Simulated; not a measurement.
# ScCuO2: magnetic states, part 4 of 4

The task, for ScCuO2: make a base run at the listed cell, then find which magnetic order is lowest.

DFT PBE, scalar-relativistic, plane waves, PAW for the base; runs at other levels say so in their headings and inputs. Steps at another level of theory say so in their titles or inputs.

## Step 7: Magnetic start with U = 1 eV: large parallel starting moments

The input, input.yaml:

```yaml
crystal:
  lattice:
    - [1.6077489855, 0.9282343096, 5.69633]
    - [-1.6077489855, 0.9282343096, 5.69633]
    - [0.0, -1.8564686191, 5.69633]
  atoms:
    - { symbol: Sc, position: [0.5, 0.5, 0.5] }
    - { symbol: Cu, position: [0.0, 0.0, 0.0], spin: 2.5 }
    - { symbol: O, position: [0.1052, 0.1052, 0.1052] }
    - { symbol: O, position: [0.8948, 0.8948, 0.8948] }
basis:
  ecutwfc: 420
kpoints:
  mp_grid: { grid: [12, 12, 12] }
hamiltonian:
  xc: pbe
  hubbard: { sites: [{ species: Cu, l: d, u_eff: 1.0 }] }
scf:
  occupations: { method: gaussian, width: 0.05 }
output:
  forces: true
  stress: true
  eigenvalues: true
  populations: true
magnetization:
  spin_polarized: true
```

Launch:

```console
$ dft run input.yaml --threads 1 --pin off --max-ram 2560MiB --backend cpu --events-out ev --progress --plain --runs-dir out
```

The log of the run:

```text
Warning: RAYON_NUM_THREADS=1 ignored (pool sized by the plan → 1); use --threads N
basis.fft_grid_basis auto: the FFT boxes are laid along the combinations [[1, 0, -1], [0, 1, -1], [0, 0, 1]] of the cell's own vectors, 3.215, 3.215 and 5.991 Å long. The dense box has 24×24×45 points. Along the cell's own vectors, as sized, it would have 45×45×45, 3.52 times as many. Of the 12 symmetry operations that the crystal satisfies within crystal.symmetry.tolerance (time reversal apart; of a slab, those that keep its plane) the dense box along the cell's own vectors carries 12, and the one as laid loses 8 of those. basis.fft_grid_basis: typed keeps the cell's own vectors: state it where this run's energies or levels are differenced outside the engine with another run's, or held beside a run that keeps those vectors.
Sc: projections on atomic orbitals take those of the free atom [Ne] 3s2 3p6 3d1 4s2, of charge +0.00 (hamiltonian.pseudopotentials.projection_atoms); the dataset's partial waves leave at most 3.7e-7 of an orbital's norm unspanned inside its sphere
Cu: projections on atomic orbitals take those of the free atom [Ne] 3s2 3p6 3d10 4s1, of charge +0.00 (hamiltonian.pseudopotentials.projection_atoms); the dataset's partial waves leave at most 2.0e-6 of an orbital's norm unspanned inside its sphere
O: projections on atomic orbitals take those of the free atom [He] 2s2 2p4, of charge +0.00 (hamiltonian.pseudopotentials.projection_atoms); the dataset's partial waves leave at most 1.9e-8 of an orbital's norm unspanned inside its sphere
Engine: dft, aarch64-unknown-linux-gnu
Pseudopotentials: kind: paw
Pseudopotential: Sc, paw, valence charge 11, recommended cutoff 420 eV (normal), Sc.paw
Pseudopotential: Cu, paw, valence charge 19, recommended cutoff 420 eV (normal), Cu.paw
Pseudopotential: O, paw, valence charge 6, recommended cutoff 420 eV (normal), O.paw
Functional definition: PBE
  parameter kappa = 0.804
  parameter beta = 0.06672455060314922
  exchange = pbe_x(kappa = kappa, mu = beta*pi^2/3)
  correlation = pbe_c(beta = beta)
Crystal: 4 atoms, lattice volume = 51.006 Å³
Basis set: ecut = 420 eV, 1003 PW (Γ), FFT grids on a1−a3, a2−a3, a3, exchange–correlation on 48×48×90 points (8 copies of the dense FFT grid, shifted against one another)
Bands: 27, of which v1, the nominal top of the filled ones, is band 21 counted from 1 (20 counted from 0)
Symmetry: 12 space group operations
Space group: R-3m (ITA 166), of the structure as read, at distance tolerance 3.7e-5 Å
Magnetic group: BNS 166.97 (UNI 1327), of the structure as read, at distance tolerance 3.7e-5 Å
k-points: 189 of 1728
Non-local potential: Sc, projectors of the file, l = 0: 3, l = 1: 2, l = 2: 3, l = 3: 1
Non-local potential: Cu, projectors of the file, l = 0: 3, l = 1: 2, l = 2: 3, l = 3: 1
Non-local potential: O, projectors of the file, l = 0: 2, l = 1: 2, l = 2: 1
PAW form: soft (Blöchl's): semilocal exchange-correlation on the pseudo side does not see the compensation charge
PAW one-centre angular grid: Sc, 590 points (default); XC on 64 Gauss nodes
PAW one-centre angular grid: Cu, 590 points (default); XC on 64 Gauss nodes
PAW one-centre angular grid: O, 110 points (default); XC on 64 Gauss nodes
Initial density: superposition of atomic densities (chi_scale 0.1, normalization cell, long waves kept (reshape's long-wave potential 0.14 eV rms))
Starting moments: Σ|m| = 2.5 μB on 1 of 4 sites
Initial wavefunctions: pseudopotential atomic-orbital guess
Functional: x = pbe(κ = 0.804, μ = 0.2195149727645171), c = pbe(β = 0.06672455060314922)
iter 1 solved again at ethr=2.07e-3 eV; its pass at ethr=3.10e-3 eV (dr2=8.70e-1 eV) is discarded
SCF iter   1: F=—  HF=-9898.676180 eV  |F-HF|=—  |Δ(HF+E_count)|=         —  Δρ=1.59e-1 (↑1.53e-1 ↓1.59e-1)  dr2=8.73e-1  dr2_m=1.11e1  M=0.000 μB ∫|m|=0.473 μB  β_m=0.30  ethr=2.07e-3  ⟨swp⟩=1.0  Hψ=48038  notcnv=0
preconditioner: auto → none  [insulator: Δε(μ)=0.946 eV  Ē_g=9.272 eV  σ=0.050 eV  W_gap=1.00  n_scr=16 (ndim 8)  ℏωp=26.5 eV  f_vac=0.000  D(μ)=0.00/eV (n_scr^D=0)  ε∞_Penn≈9.2]
SCF iter   2: F=—  HF=-9899.297042 eV  |F-HF|=—  |Δ(HF+E_count)|=   6.21e-1  Δρ=1.16e-1 (↑1.16e-1 ↓1.12e-1)  dr2=2.13e-1  dr2_m=5.94e0  M=0.000 μB ∫|m|=0.368 μB  β_m=0.30  ethr=2.07e-3  ⟨swp⟩=2.6  Hψ=17134  notcnv=0  defer=5
SCF iter   3: F=—  HF=-9899.724772 eV  |F-HF|=—  |Δ(HF+E_count)|=   4.28e-1  Δρ=8.58e-2 (↑8.58e-2 ↓7.98e-2)  dr2=7.18e-2  dr2_m=3.16e0  M=0.000 μB ∫|m|=0.295 μB  β_m=0.30  ethr=5.08e-4  ⟨swp⟩=2.5  Hψ=16623  notcnv=0  defer=740
SCF iter   4: F=—  HF=-9899.964434 eV  |F-HF|=—  |Δ(HF+E_count)|=   2.40e-1  Δρ=6.14e-2 (↑6.14e-2 ↓5.92e-2)  dr2=7.98e-3  dr2_m=1.70e0  M=0.000 μB ∫|m|=0.234 μB  β_m=0.30  ethr=1.71e-4  ⟨swp⟩=2.2  Hψ=15724  notcnv=0  defer=747
SCF iter   5: F=—  HF=-9900.073308 eV  |F-HF|=—  |Δ(HF+E_count)|=   1.09e-1  Δρ=4.56e-2 (↑4.56e-2 ↓4.30e-2)  dr2=2.60e-3  dr2_m=9.17e-1  M=0.000 μB ∫|m|=0.188 μB  β_m=0.30  ethr=1.90e-5  ⟨swp⟩=2.1  Hψ=17992  notcnv=0  defer=747
SCF iter   6: F=—  HF=-9900.126954 eV  |F-HF|=—  |Δ(HF+E_count)|=   5.36e-2  Δρ=3.35e-2 (↑3.35e-2 ↓3.21e-2)  dr2=9.40e-4  dr2_m=5.03e-1  M=0.000 μB ∫|m|=0.149 μB  β_m=0.30  ethr=6.19e-6  ⟨swp⟩=2.0  Hψ=15625  notcnv=0  defer=747
SCF iter   7: F=—  HF=-9900.156179 eV  |F-HF|=—  |Δ(HF+E_count)|=   2.92e-2  Δρ=2.48e-2 (↑2.48e-2 ↓2.38e-2)  dr2=3.79e-4  dr2_m=2.77e-1  M=0.000 μB ∫|m|=0.118 μB  β_m=0.30  ethr=2.24e-6  ⟨swp⟩=2.0  Hψ=17307  notcnv=0  defer=745
Mixer restart at iter 7: flushing history
spin-set hold released at iteration 7 (site moments contracting): the magnetisation degrees of freedom join the quasi-Newton model from the next iteration; the mixer history was flushed
SCF iter   8: F=—  HF=-9900.172238 eV  |F-HF|=—  |Δ(HF+E_count)|=   1.61e-2  Δρ=1.85e-2 (↑1.79e-2 ↓1.85e-2)  dr2=1.49e-4  dr2_m=1.54e-1  M=0.000 μB ∫|m|=0.094 μB  β_m=0.65  ethr=9.02e-7  ⟨swp⟩=2.1  Hψ=15979  notcnv=0  defer=745
SCF iter   9: F=—  HF=-9900.208716 eV  |F-HF|=—  |Δ(HF+E_count)|=   3.65e-2  Δρ=7.87e-3 (↑7.87e-3 ↓6.87e-3)  dr2=7.87e-2  dr2_m=1.72e-4  M=0.000 μB ∫|m|=0.016 μB  β_m=0.42  ethr=3.56e-7  ⟨swp⟩=3.5  Hψ=25721  notcnv=0  defer=745
SCF iter  10: F=—  HF=-9900.193109 eV  |F-HF|=—  |Δ(HF+E_count)|=   1.56e-2  Δρ=5.86e-4 (↑4.99e-4 ↓5.86e-4)  dr2=2.30e-5  dr2_m=1.31e-4  M=0.000 μB ∫|m|=0.016 μB  β_m=0.71  ethr=3.56e-7  ⟨swp⟩=3.0  Hψ=25639  notcnv=0  defer=746
SCF iter  11: F=—  HF=-9900.193475 eV  |F-HF|=—  |Δ(HF+E_count)|=   3.66e-4  Δρ=3.78e-4 (↑2.92e-4 ↓3.78e-4)  dr2=6.85e-6  dr2_m=5.16e-5  M=0.000 μB ∫|m|=0.009 μB  β_m=0.85  ethr=5.47e-8  ⟨swp⟩=2.1  Hψ=17379  notcnv=0  defer=746
SCF iter  12: F=—  HF=-9900.193597 eV  |F-HF|=—  |Δ(HF+E_count)|=   1.22e-4  Δρ=1.46e-4 (↑1.46e-4 ↓1.36e-4)  dr2=3.68e-5  dr2_m=9.06e-7  M=0.000 μB ∫|m|=0.001 μB  β_m=0.62  ethr=1.63e-8  ⟨swp⟩=2.5  Hψ=17843  notcnv=0  defer=746
SCF iter  13: F=—  HF=-9900.193589 eV  |F-HF|=—  |Δ(HF+E_count)|=   8.60e-6  Δρ=3.75e-5 (↑3.54e-5 ↓3.75e-5)  dr2=4.92e-7  dr2_m=4.86e-7  M=0.000 μB ∫|m|=0.001 μB  β_m=0.78  ethr=1.63e-8  ⟨swp⟩=2.0  Hψ=15886  notcnv=0  defer=746
SCF iter  14: F=—  HF=-9900.193590 eV  |F-HF|=—  |Δ(HF+E_count)|=   1.24e-6  Δρ=9.17e-6 (↑9.17e-6 ↓4.19e-6)  dr2=1.31e-7  dr2_m=1.08e-8  M=0.000 μB ∫|m|=0.000 μB  β_m=0.62  ethr=1.17e-9  ⟨swp⟩=2.0  Hψ=14373  notcnv=0  defer=746
iter 15 did not close the SCF: its close was put off for a magnetic moment that had not settled (scf_convergence_deferred on its scf_iter line)
SCF iter  15: F=-9900.193590 eV  HF=-9900.193590 eV  |F-HF|=5.47e-9  |Δ(HF+E_count)|=   2.32e-8  Δρ=3.50e-6 (↑1.35e-6 ↓3.50e-6)  dr2=8.87e-9  dr2_m=1.45e-9  M=0.000 μB ∫|m|=0.000 μB  β_m=0.56  ethr=2.38e-10  ⟨swp⟩=8.0  Hψ=36377  notcnv=0
iter 16 did not close the SCF: its close was put off for a magnetic moment that had not settled (scf_convergence_deferred on its scf_iter line)
SCF iter  16: F=-9900.193590 eV  HF=-9900.193590 eV  |F-HF|=3.26e-10  |Δ(HF+E_count)|=  2.26e-10  Δρ=1.17e-6 (↑7.48e-7 ↓1.17e-6)  dr2=6.68e-10  dr2_m=2.16e-10  M=0.000 μB ∫|m|=0.000 μB  β_m=0.74  ethr=2.11e-11  ⟨swp⟩=1.4  Hψ=25212  notcnv=0
SCF iter  17: F=-9900.193590 eV  HF=-9900.193590 eV  |F-HF|=9.09e-12  |Δ(HF+E_count)|=  1.86e-10  Δρ=1.71e-7 (↑1.62e-7 ↓1.71e-7)  dr2=3.76e-12  dr2_m=1.20e-11  M=0.000 μB ∫|m|=0.000 μB  ethr=1.59e-12  ⟨swp⟩=1.0  Hψ=25579  notcnv=0
SCF 1 converged in 17 iterations: F = -9900.193590 eV  dr2 = 3.76e-12
WARN: the starting moments were not kept: the SCF closed with an absolute magnetisation of 3.1e-6 μB, where they sum to 2.5 μB in size (1 site). That is at most 0.1 of that sum. Measured as dr2_m measures the in/out step, that magnetisation stands 2.9e-12 eV from none, at or under the dr2_threshold of 1.0e-7 eV: it is no larger than a step whose dr2_m would equal this threshold. The system may hold no moment; this SCF shows only that its start led to no more than that. To try another start: raise the starting moments (crystal.atoms[].spin, magnetization.per_species, magnetization.initial_magnetization, or on a non-collinear deck that types none of these the spinor_matrix: blocks that start its atoms; where the total moment is fixed, keep their sum and leave initial_magnetization as it is; typed ones take the place of any that the run laid by itself, positive ones on a crystal's lanthanoids without a Hubbard term where scf.initial_density.shell_occupations: [] is typed) or, if the notice of its spin-set hold's release reads "site moments contracting" or "site moments show no strong build", lengthen the hold (scf.mixing.spin_hold: { on: { confirm: 4 } }). Each may lead to a state that holds a moment. A second SCF, from the converged charge density, with the starting moments and any scf.initial_density.shell_occupations laid on it anew, would have followed, and was not run: the deck does not ask for one (magnetization.retry_lost_moments is false, the default). To let it run, set magnetization.retry_lost_moments: true and run the deck again, where that key's refused combinations let it; where memory then withholds it, that run's warning says so.
SCF converged after 17 iterations
Magnetization: 0.0000 μB (21.0000 up, 21.0000 down)
Absolute magnetization: 0.0000 μB (∫|ρ↑−ρ↓|, with the PAW one-centre terms)
Spin contamination: 0.0000 ħ² per cell (⟨S²⟩ above its minimum at these occupations)
Per-site moments (μB) at R_I (Å): [(-3.46185335570102e-7, 0.8798754304787753), (2.0177035588964147e-8, 0.7415767210499997), (7.245058532346105e-7, 0.74157672105), (7.245058532953726e-7, 0.7415767210499997)]
Free energy (F): -9900.193590 eV
Harris-Foulkes:  -9900.193590 eV  (|F-HF|=9.09e-12)
Internal energy: -9900.193590 eV  (E = F + TS)
E sigma→0 (E₀):  -9900.193590 eV
Fermi energy:    10.540326 eV
--- Per-component energies (eV) ---
  E_band       = -631.654816
  E_kinetic    = 914.234703
  E_local      = -6623.147900  (includes V_loc(G=0)·N_el)
  E_nonlocal   = 569.987256
  E_hartree    = 2794.934710
  E_xc         = -342.230380
  E_vxc        = -434.010508  (∫ρ·V_xc dr)
  E_hubbard    = 0.149955  (on-site DFT+U / exact-exchange correction)
  E_vhub       = -4.527278  (the Hubbard potential's part of the band-sum identity)
  E_paw        = -2937.191245  (= ΣΔE_a)
  E_vpaw       = -644.065591  (= ΣTr[D̂ρ^β])
  E_aug_tail   = 0.005197  (compensation charges beyond the density's cutoff)
  E_ewald      = -4276.935885
  E_smearing   = -0.000000  (= −TS)
  E_closure    = 0.000000  (closes the sum)
  Σ components = -9900.193590   (vs F -9900.193590, Δ=0.00e0)
--- Forces (eV/Å), atoms counted from 1 ---
  atom   1  Sc    -0.00000000     0.00000000    -0.00000000
  atom   2  Cu    -0.00000000     0.00000000     0.00000000
  atom   3  O      0.00000000     0.00000000     0.99397072
  atom   4  O      0.00000000    -0.00000000    -0.99397072
  max |Σ_I F_I| component: 4.63e-18 eV/Å
--- Stress (GPa, compression-positive) ---
        1.201249       0.000000       0.000000
        0.000000       1.201249       0.000000
        0.000000       0.000000       6.863771
  P = ⅓ Tr σ = 3.0888 GPa (30.888 kbar)
--- Band table (eV; the first three rows and the last of 378) ---
  k-point 0 ↑: bands = ["-101.5451", "-59.1342", "-58.8445", "-58.8445", "-39.3919", "-18.1638", "-17.8174", "-17.8174", "-9.2118", "-7.9814", "2.8180", "5.0446", "5.0446", "6.3102", "6.5577", "7.3141", "7.3141", "7.8594", "7.8594", "8.3290", "8.3290", "12.0974", "12.7844", "12.7844", "13.6619", "15.7270", "15.7270"]
  k-point 1 ↑: bands = ["-101.5451", "-59.1342", "-58.8448", "-58.8446", "-39.3878", "-18.1531", "-17.8601", "-17.8244", "-9.1469", "-8.0104", "2.8966", "4.9155", "5.0808", "6.4053", "6.4774", "7.2117", "7.2711", "7.8516", "7.8925", "8.3531", "8.3642", "12.2025", "12.7586", "12.8809", "13.6667", "15.4337", "15.7101"]
  k-point 2 ↑: bands = ["-101.5450", "-59.1341", "-58.8455", "-58.8448", "-39.3767", "-18.1245", "-17.9734", "-17.8434", "-8.9722", "-8.0887", "3.1149", "4.6880", "5.1805", "6.0843", "6.5456", "6.9646", "7.3316", "7.8544", "7.9736", "8.4344", "8.4524", "12.4580", "12.6960", "13.1286", "13.6675", "15.1283", "15.6719"]
  k-point 188 ↓: bands = ["-101.5451", "-59.1342", "-58.8445", "-58.8445", "-39.3917", "-18.1666", "-17.8175", "-17.8175", "-8.9991", "-8.2491", "4.1475", "4.5015", "5.3680", "5.3680", "6.3781", "6.3781", "6.6199", "7.8634", "7.8634", "9.0967", "9.0967", "12.7527", "12.7527", "13.2277", "13.7510", "15.3225", "15.5288"]
Occupation matrices written to <dir>
--- Löwdin populations: 4 sites ---
  site symbol       q [e]    m [muB]
     0     Sc      9.8556    -0.0000
     1     Cu     18.4020    -0.0000
     2      O      6.8028     0.0000
     3      O      6.8028     0.0000
  spilling = 0.003256 (of n_electrons = 42.000000)
```

Run time: 48 s. Hardware: 1 thread of Arm Neoverse V2, shared host; peak memory 0.81 GiB.

Read-out: -2475.0484 eV/atom at zero smearing, pressure 3.09 GPa, largest force 0.994 eV/Å and a gap of 2.26 eV on the mesh. The moments have vanished. The log warns that the starting moments were lost.

## Step 8: Magnetic start with U = 4 eV: no spin polarisation

Changes to input.yaml since step 7:

```diff
@@ -7,3 +7,3 @@
     - { symbol: Sc, position: [0.5, 0.5, 0.5] }
-    - { symbol: Cu, position: [0.0, 0.0, 0.0], spin: 2.5 }
+    - { symbol: Cu, position: [0.0, 0.0, 0.0] }
     - { symbol: O, position: [0.1052, 0.1052, 0.1052] }
@@ -16,3 +16,3 @@
   xc: pbe
-  hubbard: { sites: [{ species: Cu, l: d, u_eff: 1.0 }] }
+  hubbard: { sites: [{ species: Cu, l: d, u_eff: 4.0 }] }
 scf:
@@ -23,4 +23 @@
   eigenvalues: true
-  populations: true
-magnetization:
-  spin_polarized: true
```

Launch:

```console
$ dft run input.yaml --threads 1 --pin off --max-ram 2560MiB --backend cpu --events-out ev --progress --plain --runs-dir out
```

The log of the run (excerpt; [...] marks lines left out):

```text
Warning: RAYON_NUM_THREADS=1 ignored (pool sized by the plan → 1); use --threads N
[...]
Sc: projections on atomic orbitals take those of the free atom [Ne] 3s2 3p6 3d1 4s2, of charge +0.00 (hamiltonian.pseudopotentials.projection_atoms); the dataset's partial waves leave at most 3.7e-7 of an orbital's norm unspanned inside its sphere
[...]
  atom   2  Cu     0.00000000     0.00000000    -0.00000000
  atom   3  O     -0.00000000     0.00000000     1.26272046
  atom   4  O     -0.00000000    -0.00000000    -1.26272046
[...]
--- Stress (GPa, compression-positive) ---
        0.962229       0.000000       0.000000
        0.000000       0.962229       0.000000
        0.000000       0.000000       9.849636
  P = ⅓ Tr σ = 3.9247 GPa (39.247 kbar)
--- Band table (eV; the first three rows and the last of 189) ---
[... band rows left out ...]
[...]
Occupation matrices written to <dir>
```

It took 17 s on 1 thread of Arm Neoverse V2, shared host; peak memory 0.66 GiB.

Result: -2474.9444 eV/atom at zero smearing, pressure 3.92 GPa, largest force 1.263 eV/Å and a gap of 2.73 eV on the mesh.

## Step 9: Start: large parallel starting moments, with U = 4 eV

Changes to input.yaml since step 8:

```diff
@@ -7,3 +7,3 @@
     - { symbol: Sc, position: [0.5, 0.5, 0.5] }
-    - { symbol: Cu, position: [0.0, 0.0, 0.0] }
+    - { symbol: Cu, position: [0.0, 0.0, 0.0], spin: 2.5 }
     - { symbol: O, position: [0.1052, 0.1052, 0.1052] }
@@ -23 +23,4 @@
   eigenvalues: true
+  populations: true
+magnetization:
+  spin_polarized: true
```

Launch:

```console
$ dft run input.yaml --threads 1 --pin off --max-ram 2560MiB --backend cpu --events-out ev --progress --plain --runs-dir out
```

The log of the run (excerpt; [...] marks lines left out):

```text
Warning: RAYON_NUM_THREADS=1 ignored (pool sized by the plan → 1); use --threads N
[...]
Sc: projections on atomic orbitals take those of the free atom [Ne] 3s2 3p6 3d1 4s2, of charge +0.00 (hamiltonian.pseudopotentials.projection_atoms); the dataset's partial waves leave at most 3.7e-7 of an orbital's norm unspanned inside its sphere
Cu: projections on atomic orbitals take those of the free atom [Ne] 3s2 3p6 3d10 4s1, of charge +0.00 (hamiltonian.pseudopotentials.projection_atoms); the dataset's partial waves leave at most 2.0e-6 of an orbital's norm unspanned inside its sphere
[...]
WARN: the starting moments were not kept: the SCF closed with an absolute magnetisation of 2.9e-6 μB, where they sum to 2.5 μB in size (1 site). That is at most 0.1 of that sum. Measured as dr2_m measures the in/out step, that magnetisation stands 2.4e-12 eV from none, at or under the [...]
  atom   4  O      0.00000000    -0.00000000    -1.26271605
[...]
--- Stress (GPa, compression-positive) ---
        0.962303       0.000000       0.000000
        0.000000       0.962303       0.000000
        0.000000       0.000000       9.849795
  P = ⅓ Tr σ = 3.9248 GPa (39.248 kbar)
--- Band table (eV; the first three rows and the last of 378) ---
[... band rows left out ...]
[...]
Occupation matrices written to <dir>
--- Löwdin populations: 4 sites ---
  site symbol       q [e]    m [muB]
     0     Sc      9.8467    -0.0000
     1     Cu     18.4213    -0.0000
     2      O      6.8005     0.0000
     3      O      6.8005     0.0000
  spilling = 0.003120 (of n_electrons = 42.000000)
```

Wall time 48 s (1 thread of Arm Neoverse V2, shared host); peak memory 0.81 GiB.

This run gives -2474.9444 eV/atom at zero smearing, pressure 3.92 GPa, largest force 1.263 eV/Å and a gap of 2.73 eV on the mesh. The moments have vanished. The log warns that the starting moments were lost.

## Step 10: Which state is lowest with U = 4 eV

All runs keep the base geometry. Energies are extrapolated to zero smearing. The moments by site are integrated in spheres around the atoms, sized by the neighbour distance.

```tsv
start	ends	energy above the lowest (meV/atom)	site moments (μB)	gap on the mesh (eV)	pressure (GPa)	CPU time
no spin	non-magnetic (imposed)	0.00	none	2.73	3.9	17 s
large parallel starting moments	non-magnetic	0.00	none over 0.05	2.73	3.9	48 s
```

## Step 11: Summary of results

What follows sums up all 4 parts.

| quantity | value |
| --- | --- |
| base run | pressure 2.8 GPa, largest force 0.91 eV/Å, gap on the mesh 2.10 eV |
| magnetic state | non-magnetic from all starts in the table |
| large parallel starting moments with U = 1 eV | pressure 3.1 GPa, gap on the mesh 2.26 eV, moments lost |
| magnetic state with U = 4 eV | non-magnetic from all starts in the table |

No start in the table keeps a moment. All starts in the table with U = 4 eV end without moments: as far as tried, the cell is non-magnetic at this level. The listed cell is far from this method's equilibrium (2.8 GPa, forces up to 0.91 eV/Å), so its values are not those of the relaxed crystal.
